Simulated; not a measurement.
# C2H8AlNS: one molecule under many settings, part 2 of 2

Gaussian basis; the settings change from run to run.

### 8 BHLYP/cc-pVDZ

Set apart from the defaults: D3(BJ) with three-body dispersion, relativity set to none.

Input file in.yaml:

```yaml
crystal:
  periodic: [false, false, false]
  atoms:
    - {symbol: C, position_ang: [-0.112269, 0.715030, 1.140433]}
    - {symbol: N, position_ang: [0.111013, -0.200965, 0.051649]}
    - {symbol: C, position_ang: [0.801007, -1.396266, 0.480238]}
    - {symbol: Al, position_ang: [-0.362701, 0.018283, -1.640297]}
    - {symbol: S, position_ang: [-1.407672, 1.811901, -2.336748]}
    - {symbol: H, position_ang: [-0.719629, 0.257907, 1.934522]}
    - {symbol: H, position_ang: [0.833977, 1.036196, 1.598584]}
    - {symbol: H, position_ang: [-0.634981, 1.612479, 0.802745]}
    - {symbol: H, position_ang: [0.229601, -1.939043, 1.246519]}
    - {symbol: H, position_ang: [1.784767, -1.161712, 0.910948]}
    - {symbol: H, position_ang: [0.959453, -2.076260, -0.360680]}
    - {symbol: H, position_ang: [-0.023004, -1.113584, -2.683246]}
    - {symbol: H, position_ang: [-1.439265, 2.401435, -1.129868]}
basis:
  gaussian: {orbitals: cc-pVDZ}
hamiltonian: {xc: {name: BHLYP}, dispersion: d3bjatm, pseudopotentials: {relativity: none}}
```

Started as:

```bash
> dft run in.yaml --threads 2 --pin off --events-out ev --progress --plain --max-ram 32768MiB --backend cpu
```

Standard output:

```text
Functional definition: BHLYP
  name "BHLYP"
  cite "Becke, J. Chem. Phys. 98, 1372 (1993) doi:10.1063/1.464304"
  cite "Becke, Phys. Rev. A 38, 3098 (1988) doi:10.1103/PhysRevA.38.3098"
  cite "Lee, Yang & Parr, Phys. Rev. B 37, 785 (1988) doi:10.1103/PhysRevB.37.785"
  parameter a = 0.5
  exchange = (1 - a)*b88_x + a*exact_x
  correlation = lyp_c
1119 factors; integrals over basis functions are off by at most 9.7e-4 eV
mean field evaluation 1: about -21120.6926 eV, gradient 4.5e1 eV
mean field evaluation 2: about -21118.8752 eV, gradient 5.4e1 eV
mean field evaluation 4: about -21125.6500 eV, gradient 2.0e0 eV
mean field evaluation 8: about -21126.1888 eV, gradient 4.3e-1 eV
mean field evaluation 16: about -21126.1897 eV, gradient 1.2e-4 eV
mean field -21126.18969381 eV, -776.3731514018 hartree, gradient 2.7e-5 eV, S^2 0.000000; 0 other end points of the search recorded, 0 dependent functions left out
reference -21126.18987730 eV, -776.3731581449 hartree; 28, 28 occupied and 90, 90 virtual orbitals, 1119 factors
Total energy: -21126.60645997 eV, -776.3884672757 hartree
```

It took 6.5 s on 2 threads of AMD EPYC 7R13, shared host; peak memory 0.57 GiB.

### 9 wB97X-V/cc-pVTZ

Set apart from the defaults: unrestricted orbitals.

Changes to in.yaml since step 8:

```diff
@@ -17,3 +17,5 @@
 basis:
-  gaussian: {orbitals: cc-pVDZ}
-hamiltonian: {xc: {name: BHLYP}, dispersion: d3bjatm, pseudopotentials: {relativity: none}}
+  gaussian: {orbitals: cc-pVTZ}
+magnetization: {spin_polarized: true, initial_magnetization: 0}
+hamiltonian: {xc: {name: wB97X-V}}
+output: {forces: true}
```

Launched as before.

Standard output:

```text
Functional definition: wB97X-V
  name "wB97X-V"
  cite "Mardirossian & Head-Gordon, Phys. Chem. Chem. Phys. 16, 9904 (2014) doi:10.1039/C3CP54374A"
  cite "Becke, J. Chem. Phys. 107, 8554 (1997) doi:10.1063/1.475007"
  cite "Vydrov & Van Voorhis, J. Chem. Phys. 133, 244103 (2010) doi:10.1063/1.3521275"
  parameter omega = 0.3/bohr
  parameter cx = 0.167
  parameter cx1 = 0.603
  parameter cx2 = 1.194
  parameter css0 = 0.556
  parameter css1 = -0.257
  parameter cos0 = 1.219
  parameter cos1 = -1.850
  parameter b = 6.0
  parameter c = 0.01
  exchange = spin_sum(e_x_unif_sr(omega)*poly(b97_u_x, 1 - cx, cx1, cx2)) + cx*exact_x_sr(omega) + exact_x_lr(omega)
  correlation = spin_sum(e_c_pw_same_spin*poly(b97_u_same, css0, css1))
      + integral(e_c_pw_opposite_spin*poly(b97_u_opposite, cos0, cos1)) + vv10(b, c)
1549 factors; their error is unknown
380 factors; integrals over basis functions are off by at most 1.1e-5 eV
mean field evaluation 1: about -21121.7531 eV, gradient 3.3e1 eV
mean field evaluation 2: about -21122.1880 eV, gradient 3.4e1 eV
mean field evaluation 4: about -21126.7832 eV, gradient 1.5e0 eV
mean field evaluation 8: about -21126.8032 eV, gradient 7.8e-2 eV
mean field evaluation 16: about -21126.8028 eV, gradient 5.1e-5 eV
mean field -21126.80279684 eV, -776.3956825227 hartree, gradient 5.1e-5 eV, S^2 0.000000; 0 other end points of the search recorded, 0 dependent functions left out
the calculation of the forces begins
reference -21126.80279454 eV, -776.3956824379 hartree; 28, 28 occupied and 242, 242 virtual orbitals, 1549 factors
Total energy: -21126.80279454 eV, -776.3956824379 hartree
Atom 0 at    -0.112269     0.715030     1.140433 Å, force    -0.039052     0.189375     0.258838 eV/Å
Atom 1 at     0.111013    -0.200965     0.051649 Å, force    -0.062330     0.035396    -0.208506 eV/Å
Atom 2 at     0.801007    -1.396266     0.480238 Å, force     0.146663    -0.243932     0.113622 eV/Å
Atom 3 at    -0.362701     0.018283    -1.640297 Å, force    -0.020257    -0.031171    -0.161992 eV/Å
Atom 4 at    -1.407672     1.811901    -2.336748 Å, force    -0.013504     0.044017     0.037427 eV/Å
Atom 5 at    -0.719629     0.257907     1.934522 Å, force    -0.007004    -0.009177     0.007183 eV/Å
Atom 6 at     0.833977     1.036196     1.598584 Å, force     0.013303     0.000910     0.002897 eV/Å
Atom 7 at    -0.634981     1.612479     0.802745 Å, force    -0.010780     0.022847     0.002138 eV/Å
Atom 8 at     0.229601    -1.939043     1.246519 Å, force    -0.008807    -0.002832     0.008863 eV/Å
Atom 9 at     1.784767    -1.161712     0.910948 Å, force     0.009824     0.006500     0.004916 eV/Å
Atom 10 at     0.959453    -2.076260    -0.360680 Å, force     0.008002    -0.021341    -0.012322 eV/Å
Atom 11 at    -0.023004    -1.113584    -2.683246 Å, force     0.001009    -0.006983    -0.012668 eV/Å
Atom 12 at    -1.439265     2.401435    -1.129868 Å, force    -0.017067     0.016390    -0.040396 eV/Å
Dipole moment:     0.141323    -0.100860     0.420363 e Å
```

It took 37 s on 2 threads of AMD EPYC 7R13, shared host; peak memory 1.4 GiB.

Largest force 0.323 eV/Å, dipole 2.18 D, ⟨S²⟩ 0.000.

### 10 SVWN5/def2-SVPD

This run has relativity set to none, the search for lower states set to off.

Changes to in.yaml since step 9:

```diff
@@ -17,5 +17,5 @@
 basis:
-  gaussian: {orbitals: cc-pVTZ}
-magnetization: {spin_polarized: true, initial_magnetization: 0}
-hamiltonian: {xc: {name: wB97X-V}}
+  gaussian: {orbitals: def2-SVPD}
+hamiltonian: {xc: {name: SVWN5}, pseudopotentials: {relativity: none}}
+scf: {lower_state_search: off}
 output: {forces: true}
```

Launched as before.

Standard output:

```text
Functional definition: SVWN5
  name "SVWN5"
  cite "Dirac, Proc. Camb. Phil. Soc. 26, 376 (1930) doi:10.1017/S0305004100016108"
  cite "Slater, Phys. Rev. 81, 385 (1951) doi:10.1103/PhysRev.81.385"
  cite "Vosko, Wilk & Nusair, Can. J. Phys. 58, 1200 (1980) doi:10.1139/p80-159"
  exchange = slater_x
  correlation = vwn5_c
these checks for a lower state are left out or cut short: stability, starts, cluster_reference, orbital_swaps, neighbouring_geometries, increment
1524 factors; their error is unknown
mean field evaluation 1: about -21008.8003 eV, gradient 7.3e1 eV
mean field evaluation 2: about -20943.0580 eV, gradient 1.6e2 eV
mean field evaluation 4: about -21021.5180 eV, gradient 1.4e1 eV
mean field evaluation 8: about -21022.0017 eV, gradient 3.6e-1 eV
mean field evaluation 16: about -21021.9246 eV, gradient 5.8e-4 eV
mean field -21021.92457503 eV, -772.5414789601 hartree, gradient 4.9e-6 eV, S^2 0.000000; 0 other end points of the search recorded, 0 dependent functions left out
the calculation of the forces begins
reference -21021.92462874 eV, -772.5414809337 hartree; 28, 28 occupied and 147, 147 virtual orbitals, 1524 factors
Total energy: -21021.92462874 eV, -772.5414809337 hartree
Atom 0 at    -0.112269     0.715030     1.140433 Å, force     0.101965    -0.491901    -0.668789 eV/Å
Atom 1 at     0.111013    -0.200965     0.051649 Å, force     0.160081    -0.080621     0.555087 eV/Å
Atom 2 at     0.801007    -1.396266     0.480238 Å, force    -0.392070     0.655107    -0.300568 eV/Å
Atom 3 at    -0.362701     0.018283    -1.640297 Å, force    -0.076097     0.080545    -0.163593 eV/Å
Atom 4 at    -1.407672     1.811901    -2.336748 Å, force     0.003781    -0.226579    -0.503535 eV/Å
Atom 5 at    -0.719629     0.257907     1.934522 Å, force    -0.301047    -0.249094     0.401448 eV/Å
Atom 6 at     0.833977     1.036196     1.598584 Å, force     0.488988     0.146516     0.230811 eV/Å
Atom 7 at    -0.634981     1.612479     0.802745 Å, force    -0.292647     0.493885    -0.211093 eV/Å
Atom 8 at     0.229601    -1.939043     1.246519 Å, force    -0.298273    -0.257078     0.398563 eV/Å
Atom 9 at     1.784767    -1.161712     0.910948 Å, force     0.492696     0.138223     0.227906 eV/Å
Atom 10 at     0.959453    -2.076260    -0.360680 Å, force     0.079790    -0.351724    -0.445041 eV/Å
Atom 11 at    -0.023004    -1.113584    -2.683246 Å, force     0.037162    -0.108773    -0.080373 eV/Å
Atom 12 at    -1.439265     2.401435    -1.129868 Å, force    -0.004329     0.251494     0.559176 eV/Å
Dipole moment:     0.147904    -0.105649     0.440003 e Å
Checks for a lower state left out: stability, starts, cluster_reference, orbital_swaps, neighbouring_geometries, increment
```

Wall time 4.1 s (2 threads of AMD EPYC 7R13, shared host); peak memory 0.57 GiB.

Largest force 0.836 eV/Å, dipole 2.29 D.

### 11 The runs in one table

```csv
level,charge,multiplicity,geometry,functions,energy (eV),time
B97/def2-SVP,0,1,"relaxed, point charge",118,-21116.772,4.3 s
RPBE/def2-SVP,0,3,shaken,118,-21115.683,17 s
wB97X/def2-mTZVPP,0,1,shaken,151,-21125.681,15 s
BHLYP/6-31++G**,0,1,relaxed,151,-21126.068,4.5 s
wB97M-V/def2-mTZVP,0,1,relaxed,125,-21126.573,7 s
RPA/def2-TZVPP,0,3,shaken,289,-21090.379,16 s
BHLYP/cc-pVDZ,0,1,relaxed,118,-21126.606,6.5 s
wB97X-V/cc-pVTZ,0,1,relaxed,270,-21126.803,37 s
SVWN5/def2-SVPD,0,1,relaxed,175,-21021.925,4.1 s
```

### 12 Summary of results

What follows sums up all 2 parts.

```
                                         quantity                   value
                                             runs                       9
                                         quickest  SVWN5/def2-SVPD, 4.1 s
                                          slowest   wB97X-V/cc-pVTZ, 37 s
spread of total energies, same state and geometry                104.9 eV
                  dipole, same state and geometry          2.18 to 2.29 D
```

What this shows: Run time spans a factor of 9, from SVWN5/def2-SVPD to wB97X-V/cc-pVTZ. The jobs differ in tasks and options as well as level. The totals spread over 105 eV; they can't be compared across methods or bases. At the PBE0-D4/def2-TZVP geometry and in the same state, runs without warnings or point charges leave forces up to 0.84 eV/Å (SVWN5/def2-SVPD), against 10.1 eV/Å where the atoms were moved.
